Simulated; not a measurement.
**SnH₂+ (doublet): one geometry, many settings at distance Sn1–H2 = 1.831 Å**

What do other methods and options give for SnH₂+ (doublet) at this geometry, and how long do they take?

Program: an electronic-structure code, Gaussian basis. Level of theory: the settings change from run to run. These are calculated values, not measurements.

25 further runs of the same task are left out: 6 for a known fault of the program, 19 that didn't finish.

### Step 1. The geometry

The geometry derives from a PBE0/def2-TZVP stationary point (not a proven minimum). One bond is set to the value named and the two fragments are kept rigid. No spin-orbit coupling is included. Elements past krypton take def2 core potentials.

3 atoms, charge 1, spin multiplicity 2.

Atoms are counted from 1 here; the program's logs count them from 0.

Bond lengths: Sn1–H2 1.831 Å, Sn1–H3 1.655 Å. Angles: H2–Sn1–H3 180.0°.

### Step 2. CASCI(5,6)/def2-SVP

Contents of in.yaml:

```yaml
crystal:
  periodic: [false, false, false]
  atoms:
    - {symbol: Sn, position_ang: [0.000000, 0.000000, 0.058533]}
    - {symbol: H, position_ang: [0.000000, 0.000000, -1.772467]}
    - {symbol: H, position_ang: [0.000000, 0.000000, 1.713933]}
basis:
  gaussian: {orbitals: def2-SVP}
total_charge: 1
magnetization: {spin_polarized: false, initial_magnetization: 1}
correlation: {active_space: {window: {electrons: 5, orbitals: 6}, fixed_orbitals: true}}
```

Started as:

```console
$ dft run in.yaml --threads 1 --pin off --events-out ev --progress --plain --max-ram 2393MiB
```

The program printed:

```text
Functional definition: HF
  name "HF"
  cite "Fock, Z. Phys. 61, 126 (1930) doi:10.1007/BF01340294"
  parent pbe
  exchange = exact_x
  correlation = 0
444 factors; integrals over basis functions are off by at most 5.6e-4 eV
mean field evaluation 1: about -5826.6995 eV, gradient 6.1e0 eV
mean field evaluation 2: about -5826.7102 eV, gradient 6.1e0 eV
mean field evaluation 4: about -5826.9604 eV, gradient 2.0e-1 eV
mean field evaluation 8: about -5826.9604 eV, gradient 4.2e-4 eV
mean field evaluation 16: about -5826.9605 eV, gradient 1.5e-4 eV
mean field evaluation 32: about -5826.0172 eV, gradient 8.2e-1 eV
mean field evaluation 64: about -5826.9298 eV, gradient 6.3e-1 eV
mean field -5826.96044992 eV, -214.1368468788 hartree, gradient 3.1e-6 eV, S^2 0.750000; 9 other end points of the search recorded, 0 dependent functions left out
reference -5826.96044992 eV, -214.1368468788 hartree; 12, 11 occupied and 24, 25 virtual orbitals, 444 factors
state -5827.54382168 eV, -214.1582853958 hartree
Total energy: -5827.54382168 eV, -214.1582853958 hartree
```

It took 0.54 s on 1 thread of Intel Xeon Platinum 8488C, shared host.

From the report: 74 determinants; active occupations 1.98, 1.96, 1.00, 0.05, 0.01, 0.00.

### Step 3. NEVPT4(SD)(3,5)/def2-SVP

Edit in.yaml of step 2 so:

```diff
@@ -10,2 +10,2 @@
 magnetization: {spin_polarized: false, initial_magnetization: 1}
-correlation: {active_space: {window: {electrons: 5, orbitals: 6}, fixed_orbitals: true}}
+correlation: {method: fic_nevpt4_sd, electrons: outside_noble_gas, active_space: {window: {electrons: 3, orbitals: 5}, states: [{multiplicity: 2, weights: [1, 1, 0.5, 1]}]}}
```

Same command.

The program printed:

```text
Functional definition: HF
  name "HF"
  cite "Fock, Z. Phys. 61, 126 (1930) doi:10.1007/BF01340294"
  parent pbe
  exchange = exact_x
  correlation = 0
757 factors; integrals over basis functions are off by at most 2.5e-7 eV
mean field evaluation 1: about -5826.6972 eV, gradient 6.1e0 eV
mean field evaluation 2: about -5826.7097 eV, gradient 6.1e0 eV
mean field evaluation 4: about -5826.9605 eV, gradient 2.0e-1 eV
mean field evaluation 8: about -5826.9605 eV, gradient 4.2e-4 eV
mean field evaluation 16: about -5826.9605 eV, gradient 1.3e-4 eV
mean field evaluation 32: about -5826.0171 eV, gradient 8.3e-1 eV
mean field evaluation 64: about -5826.2779 eV, gradient 5.0e0 eV
mean field -5826.96049693 eV, -214.1368486064 hartree, gradient 2.9e-6 eV, S^2 0.750000; 9 other end points of the search recorded, 0 dependent functions left out
reference -5826.96049693 eV, -214.1368486064 hartree; 12, 11 occupied and 24, 25 virtual orbitals, 757 factors
state -5827.44742126 eV, -214.1547427454 hartree
state -5827.44493922 eV, -214.1546515325 hartree
state -5826.48114616 eV, -214.1192327907 hartree
state -5821.65638795 eV, -213.9419261966 hartree
state -5827.44742126 eV, -214.1547427454 hartree; corrected -5829.25758505 eV, -214.2212650379 hartree
state -5827.44493922 eV, -214.1546515325 hartree; corrected -5829.25818817 eV, -214.2212872023 hartree
state -5826.48114616 eV, -214.1192327907 hartree; corrected -5828.38580106 eV, -214.1892275673 hartree
state -5821.65638795 eV, -213.9419261966 hartree; corrected -5823.87112172 eV, -214.0233161616 hartree
Total energy: -5827.59422728 eV, -214.1601377673 hartree
```

Run time: 2.9 s. Hardware: 1 thread of Intel Xeon Platinum 8488C, shared host.

From the report: 13 determinants; active occupations (of the averaged states) 1.66, 0.57, 0.47, 0.29, 0.01.

### Step 4. CASSCF(15,8)/def2-SVP

Edit in.yaml of step 3 so:

```diff
@@ -10,2 +10,3 @@
 magnetization: {spin_polarized: false, initial_magnetization: 1}
-correlation: {method: fic_nevpt4_sd, electrons: outside_noble_gas, active_space: {window: {electrons: 3, orbitals: 5}, states: [{multiplicity: 2, weights: [1, 1, 0.5, 1]}]}}
+correlation: {active_space: {window: {electrons: 15, orbitals: 8}}}
+output: {forces: true}
```

Launched as before.

The program printed:

```text
Functional definition: HF
  name "HF"
  cite "Fock, Z. Phys. 61, 126 (1930) doi:10.1007/BF01340294"
  parent pbe
  exchange = exact_x
  correlation = 0
444 factors; integrals over basis functions are off by at most 5.6e-4 eV
mean field evaluation 1: about -5826.6995 eV, gradient 6.1e0 eV
mean field evaluation 2: about -5826.7102 eV, gradient 6.1e0 eV
mean field evaluation 4: about -5826.9604 eV, gradient 2.0e-1 eV
mean field evaluation 8: about -5826.9604 eV, gradient 4.2e-4 eV
mean field evaluation 16: about -5826.9605 eV, gradient 1.5e-4 eV
mean field evaluation 32: about -5826.0172 eV, gradient 8.2e-1 eV
mean field evaluation 64: about -5826.9298 eV, gradient 6.3e-1 eV
mean field -5826.96044992 eV, -214.1368468788 hartree, gradient 3.1e-6 eV, S^2 0.750000; 9 other end points of the search recorded, 0 dependent functions left out
reference -5826.96044992 eV, -214.1368468788 hartree; 12, 11 occupied and 24, 25 virtual orbitals, 444 factors
state -5826.96044992 eV, -214.1368468788 hartree
the calculation of the forces begins
Total energy: -5826.96044992 eV, -214.1368468788 hartree
Atom 0 at     0.000000     0.000000     0.058533 Å, force    -0.000000    -0.000000    -2.252682 eV/Å
Atom 1 at     0.000000     0.000000    -1.772467 Å, force     0.000000    -0.000000     2.239741 eV/Å
Atom 2 at     0.000000     0.000000     1.713933 Å, force     0.000000     0.000000     0.012942 eV/Å
Dipole moment:     0.000000    -0.000000    -0.034732 e Å
```

Run time: 1.5 s. Hardware: 1 thread of Intel Xeon Platinum 8488C, shared host.

From the report: 8 determinants; active occupations 2.00, 2.00, 2.00, 2.00, 2.00, 2.00, 2.00, 1.00. With so small a space the active step adds no correlation: the energy is the mean field's.

### Step 5. HF/def2-SVP

Edit in.yaml of step 4 so:

```diff
@@ -10,3 +10,5 @@
 magnetization: {spin_polarized: false, initial_magnetization: 1}
-correlation: {active_space: {window: {electrons: 15, orbitals: 8}}}
-output: {forces: true}
+hamiltonian: {xc: hf}
+accuracy: high
+scf: {lower_state_search: light}
+output: {orbitals: {seedname: orbitals}}
```

Same command.

The program printed:

```text
Functional definition: HF
  name "HF"
  cite "Fock, Z. Phys. 61, 126 (1930) doi:10.1007/BF01340294"
  parent pbe
  exchange = exact_x
  correlation = 0
808 factors; integrals over basis functions are off by at most 3.0e-9 eV
mean field evaluation 1: about -5826.6908 eV, gradient 6.1e0 eV
mean field evaluation 2: about -5826.7090 eV, gradient 6.1e0 eV
mean field evaluation 4: about -5826.9607 eV, gradient 2.0e-1 eV
mean field evaluation 8: about -5826.9605 eV, gradient 5.4e-4 eV
mean field evaluation 16: about -5826.2884 eV, gradient 5.1e0 eV
mean field evaluation 32: about -5825.8298 eV, gradient 8.0e0 eV
mean field evaluation 64: about -5826.2269 eV, gradient 8.8e0 eV
mean field -5826.96049695 eV, -214.1368486072 hartree, gradient 2.3e-8 eV, S^2 0.750000; 3 other end points of the search recorded, 0 dependent functions left out
reference -5826.96049695 eV, -214.1368486072 hartree; 12, 11 occupied and 24, 25 virtual orbitals, 808 factors
Total energy: -5826.96049695 eV, -214.1368486072 hartree
```

Run time: 0.72 s. Hardware: 1 thread of Intel Xeon Platinum 8488C, shared host.

### Step 6. CASSCF(1,3)/def2-SVP

Edit in.yaml of step 5 so:

```diff
@@ -10,5 +10,3 @@
 magnetization: {spin_polarized: false, initial_magnetization: 1}
-hamiltonian: {xc: hf}
-accuracy: high
-scf: {lower_state_search: light}
-output: {orbitals: {seedname: orbitals}}
+correlation: {active_space: {window: {electrons: 1, orbitals: 3}}}
+scf: {lower_state_search: off}
```

Same command.

The program printed:

```text
Functional definition: HF
  name "HF"
  cite "Fock, Z. Phys. 61, 126 (1930) doi:10.1007/BF01340294"
  parent pbe
  exchange = exact_x
  correlation = 0
these checks for a lower state are left out or cut short: stability, starts, cluster_reference, orbital_swaps, neighbouring_geometries, increment
444 factors; integrals over basis functions are off by at most 5.6e-4 eV
mean field evaluation 1: about -5826.6995 eV, gradient 6.1e0 eV
mean field evaluation 2: about -5826.7102 eV, gradient 6.1e0 eV
mean field evaluation 4: about -5826.9604 eV, gradient 2.0e-1 eV
mean field evaluation 8: about -5826.9604 eV, gradient 4.2e-4 eV
mean field -5826.96044992 eV, -214.1368468788 hartree, gradient 3.1e-6 eV, S^2 0.750000; 0 other end points of the search recorded, 0 dependent functions left out
reference -5826.96044992 eV, -214.1368468788 hartree; 12, 11 occupied and 24, 25 virtual orbitals, 444 factors
state -5826.96044992 eV, -214.1368468788 hartree
Total energy: -5826.96044992 eV, -214.1368468788 hartree
Checks for a lower state left out: stability, starts, cluster_reference, orbital_swaps, neighbouring_geometries, increment
```

It took 0.3 s on 1 thread of Intel Xeon Platinum 8488C, shared host.

From the report: 3 determinants; active occupations 1.00, 0.00, 0.00. With so small a space the active step adds no correlation: the energy is the mean field's.

### Step 7. NEVPT4(SD)(5,5)/def2-SVP

Edit in.yaml of step 6 so:

```diff
@@ -10,3 +10,3 @@
 magnetization: {spin_polarized: false, initial_magnetization: 1}
-correlation: {active_space: {window: {electrons: 1, orbitals: 3}}}
-scf: {lower_state_search: off}
+correlation: {method: fic_nevpt4_sd, electrons: outside_noble_gas, active_space: {window: {electrons: 5, orbitals: 5}, states: [{multiplicity: 2, weights: [1, 1]}]}}
+scf: {lower_state_search: full}
```

Launched as before.

The program printed:

```text
Functional definition: HF
  name "HF"
  cite "Fock, Z. Phys. 61, 126 (1930) doi:10.1007/BF01340294"
  parent pbe
  exchange = exact_x
  correlation = 0
757 factors; integrals over basis functions are off by at most 2.5e-7 eV
mean field evaluation 1: about -5826.6972 eV, gradient 6.1e0 eV
mean field evaluation 2: about -5826.7097 eV, gradient 6.1e0 eV
mean field evaluation 4: about -5826.9605 eV, gradient 2.0e-1 eV
mean field evaluation 8: about -5826.9605 eV, gradient 4.2e-4 eV
mean field evaluation 16: about -5826.9605 eV, gradient 1.3e-4 eV
mean field evaluation 32: about -5826.0171 eV, gradient 8.3e-1 eV
mean field evaluation 64: about -5826.2779 eV, gradient 5.0e0 eV
mean field evaluation 96: about -5825.9245 eV, gradient 1.4e0 eV
mean field evaluation 128: about -5825.9699 eV, gradient 2.2e-2 eV
mean field -5826.96049693 eV, -214.1368486064 hartree, gradient 2.9e-6 eV, S^2 0.750000; 12 other end points of the search recorded, 0 dependent functions left out
reference -5826.96049693 eV, -214.1368486064 hartree; 12, 11 occupied and 24, 25 virtual orbitals, 757 factors
state -5827.75738163 eV, -214.1661335791 hartree
state -5827.75738163 eV, -214.1661335791 hartree
state -5827.75738163 eV, -214.1661335791 hartree; corrected -5829.22718095 eV, -214.2201477078 hartree
state -5827.75738163 eV, -214.1661335791 hartree; corrected -5829.22718095 eV, -214.2201477078 hartree
Total energy: -5829.22718095 eV, -214.2201477078 hartree
```

Run time: 1.4 s. Hardware: 1 thread of Intel Xeon Platinum 8488C, shared host.

From the report: 24 determinants; active occupations (of the averaged states) 1.99, 1.93, 0.50, 0.50, 0.07.

### Step 8. CCSD on ROHF/def2-SVP

Contents of in.yaml:

```yaml
crystal:
  periodic: [false, false, false]
  atoms:
    - {symbol: Sn, position_ang: [0.000000, 0.000000, 0.058533]}
    - {symbol: H, position_ang: [0.000000, 0.000000, -1.772467]}
    - {symbol: H, position_ang: [0.000000, 0.000000, 1.713933]}
basis:
  gaussian: {orbitals: def2-SVP}
total_charge: 1
magnetization: {spin_polarized: false, initial_magnetization: 1}
correlation: {method: ccsd, electrons: all, diis_vectors: 12}
output: {forces: true}
```

Launched as before.

The program printed:

```text
Functional definition: HF
  name "HF"
  cite "Fock, Z. Phys. 61, 126 (1930) doi:10.1007/BF01340294"
  parent pbe
  exchange = exact_x
  correlation = 0
444 factors; integrals over basis functions are off by at most 5.6e-4 eV
mean field evaluation 1: about -5826.6995 eV, gradient 6.1e0 eV
mean field evaluation 2: about -5826.7102 eV, gradient 6.1e0 eV
mean field evaluation 4: about -5826.9604 eV, gradient 2.0e-1 eV
mean field evaluation 8: about -5826.9604 eV, gradient 4.2e-4 eV
mean field evaluation 16: about -5825.6728 eV, gradient 5.4e0 eV
mean field evaluation 32: about -5825.9699 eV, gradient 3.0e-6 eV
mean field evaluation 64: about -5826.9603 eV, gradient 4.0e-2 eV
mean field evaluation 96: about -5826.9592 eV, gradient 3.9e-1 eV
mean field evaluation 128: about -5825.9552 eV, gradient 4.2e-1 eV
mean field -5826.96044992 eV, -214.1368468788 hartree, gradient 3.1e-6 eV, S^2 0.750000; 9 other end points of the search recorded, 0 dependent functions left out
mean field evaluation 160: about -5827.0967 eV, gradient 1.6e-2 eV
mean field evaluation 192: about -5826.2466 eV, gradient 1.2e-4 eV
determinant -5826.96044992 eV, -214.1368468788 hartree, with singles and doubles -5830.36002576 eV, -214.2617789865 hartree
determinant -5825.96990472 eV, -214.1004450143 hartree, with singles and doubles -5829.45162556 eV, -214.2283958952 hartree
reference -5826.96044992 eV, -214.1368468788 hartree; 12, 11 occupied and 24, 25 virtual orbitals, 444 factors
second order -2.74611563 eV of doubles, -0.06082506 eV of singles
cycle   1  -3.39950218 eV  change    7.4e-5 eV  update   3.6e-4
cycle   2  -3.39953879 eV  change   -3.7e-5 eV  update   2.3e-4
cycle   3  -3.39952653 eV  change    1.2e-5 eV  update   1.0e-4
cycle   4  -3.39952986 eV  change   -3.3e-6 eV  update   4.2e-5
cycle   5  -3.39956981 eV  change   -4.0e-5 eV  update   1.4e-5
cycle   6  -3.39957227 eV  change   -2.5e-6 eV  update   5.8e-6
cycle   7  -3.39956393 eV  change    8.3e-6 eV  update   2.2e-6
cycle   8  -3.39956323 eV  change    7.0e-7 eV  update   7.4e-7
cycle   9  -3.39956333 eV  change   -1.0e-7 eV  update   3.8e-7
cycle  10  -3.39956355 eV  change   -2.2e-7 eV  update   1.1e-7
the calculation of the forces begins
Total energy: -5830.36001347 eV, -214.2617785350 hartree
Atom 0 at     0.000000     0.000000     0.058533 Å, force     0.000000    -0.000000    -2.077330 eV/Å
Atom 1 at     0.000000     0.000000    -1.772467 Å, force    -0.000000    -0.000000     1.767959 eV/Å
Atom 2 at     0.000000     0.000000     1.713933 Å, force    -0.000000    -0.000000     0.309371 eV/Å
Dipole moment:    -0.000000     0.000000    -0.031818 e Å
```

Run time: 3.9 s. Hardware: 1 thread of Intel Xeon Platinum 8488C, shared host.

From the report: correlation -3.3996 eV; T1 0.013; largest double amplitude 0.14.

### Step 9. MP2 on ROHF/def2-SVP

Edit in.yaml of step 8 so:

```diff
@@ -10,3 +10,2 @@
 magnetization: {spin_polarized: false, initial_magnetization: 1}
-correlation: {method: ccsd, electrons: all, diis_vectors: 12}
-output: {forces: true}
+correlation: {method: mp2, electrons: outside_noble_gas}
```

Same command.

The program printed:

```text
Functional definition: HF
  name "HF"
  cite "Fock, Z. Phys. 61, 126 (1930) doi:10.1007/BF01340294"
  parent pbe
  exchange = exact_x
  correlation = 0
444 factors; integrals over basis functions are off by at most 5.6e-4 eV
mean field evaluation 1: about -5826.6995 eV, gradient 6.1e0 eV
mean field evaluation 2: about -5826.7102 eV, gradient 6.1e0 eV
mean field evaluation 4: about -5826.9604 eV, gradient 2.0e-1 eV
mean field evaluation 8: about -5826.9604 eV, gradient 4.2e-4 eV
mean field evaluation 16: about -5826.9605 eV, gradient 1.5e-4 eV
mean field evaluation 32: about -5826.0172 eV, gradient 8.2e-1 eV
mean field evaluation 64: about -5826.9298 eV, gradient 6.3e-1 eV
mean field -5826.96044992 eV, -214.1368468788 hartree, gradient 3.1e-6 eV, S^2 0.750000; 9 other end points of the search recorded, 0 dependent functions left out
mean field evaluation 96: about -5827.0967 eV, gradient 1.7e-2 eV
mean field evaluation 128: about -5826.3204 eV, gradient 6.6e-1 eV
9 core orbitals not correlated: weight in the atoms' cores, before any rotation towards them, 0.998 or more for the frozen orbitals, at most 0.002 for the correlated occupied ones
reference -5826.96044992 eV, -214.1368468788 hartree; 3, 2 occupied and 24, 25 virtual orbitals, 444 factors
second order -1.61544393 eV of doubles, -0.05449568 eV of singles
Total energy: -5828.63038952 eV, -214.1982160274 hartree
```

Wall time 0.84 s (1 thread of Intel Xeon Platinum 8488C, shared host).

### Step 10. CASCI(3,3)/def2-SVP

Edit in.yaml of step 9 so:

```diff
@@ -10,2 +10,3 @@
 magnetization: {spin_polarized: false, initial_magnetization: 1}
-correlation: {method: mp2, electrons: outside_noble_gas}
+correlation: {active_space: {window: {electrons: 3, orbitals: 3}, fixed_orbitals: true}}
+output: {forces: true}
```

Launched as before.

The program printed:

```text
Functional definition: HF
  name "HF"
  cite "Fock, Z. Phys. 61, 126 (1930) doi:10.1007/BF01340294"
  parent pbe
  exchange = exact_x
  correlation = 0
444 factors; integrals over basis functions are off by at most 5.6e-4 eV
mean field evaluation 1: about -5826.6995 eV, gradient 6.1e0 eV
mean field evaluation 2: about -5826.7102 eV, gradient 6.1e0 eV
mean field evaluation 4: about -5826.9604 eV, gradient 2.0e-1 eV
mean field evaluation 8: about -5826.9604 eV, gradient 4.2e-4 eV
mean field evaluation 16: about -5826.9605 eV, gradient 1.5e-4 eV
mean field evaluation 32: about -5826.0172 eV, gradient 8.2e-1 eV
mean field evaluation 64: about -5826.9298 eV, gradient 6.3e-1 eV
mean field -5826.96044992 eV, -214.1368468788 hartree, gradient 3.1e-6 eV, S^2 0.750000; 9 other end points of the search recorded, 0 dependent functions left out
reference -5826.96044992 eV, -214.1368468788 hartree; 12, 11 occupied and 24, 25 virtual orbitals, 444 factors
state -5826.96541506 eV, -214.1370293444 hartree
the calculation of the forces begins
Total energy: -5826.96541506 eV, -214.1370293444 hartree
Atom 0 at     0.000000     0.000000     0.058533 Å, force     0.000000     0.000000    -2.244711 eV/Å
Atom 1 at     0.000000     0.000000    -1.772467 Å, force    -0.000000     0.000000     2.235958 eV/Å
Atom 2 at     0.000000     0.000000     1.713933 Å, force    -0.000000    -0.000000     0.008753 eV/Å
Dipole moment:     0.000000     0.000000    -0.035928 e Å
```

Wall time 0.69 s (1 thread of Intel Xeon Platinum 8488C, shared host).

From the report: 2 determinants; active occupations 2.00, 1.00, 0.00.

### Step 11. All runs side by side

Where basis and cores are those of an earlier FCI/def2-SVP run (-5829.2851 eV), and the state is the same kind, the miss against it is given.

```tsv
level	correlated	functions	energy (eV)	from FCI (meV)	time
CASCI(5,6)/def2-SVP		36	-5827.5438	1741.2	0.54 s
NEVPT4(SD)(3,5)/def2-SVP (mean of several states)	outside noble gas	36	-5827.5942		2.9 s
CASSCF(15,8)/def2-SVP		36	-5826.9604	2324.6	1.5 s
HF/def2-SVP		36	-5826.9605	2324.6	0.72 s
CASSCF(1,3)/def2-SVP		36	-5826.9604	2324.6	0.3 s
NEVPT4(SD)(5,5)/def2-SVP (mean of several states)	outside noble gas	36	-5829.2272		1.4 s
CCSD on ROHF/def2-SVP	all	36	-5830.3600		3.9 s
MP2 on ROHF/def2-SVP	outside noble gas	36	-5828.6304	654.7	0.84 s
CASCI(3,3)/def2-SVP		36	-5826.9654	2319.6	0.69 s
```

### Step 12. Outcome

| quantity | value |
| --- | --- |
| runs | 9 |
| quickest | CASSCF(1,3)/def2-SVP, 0.3 s |
| slowest | CCSD on ROHF/def2-SVP, 3.9 s |

**Reading.** Total energies in different bases, with other cores or another treatment of relativity can't be set against each other. CCSD on ROHF/def2-SVP took 13 times as long as CASSCF(1,3)/def2-SVP; the jobs differ in more than the method. Hartree-Fock, CASSCF and CASCI lack dynamic correlation by design.
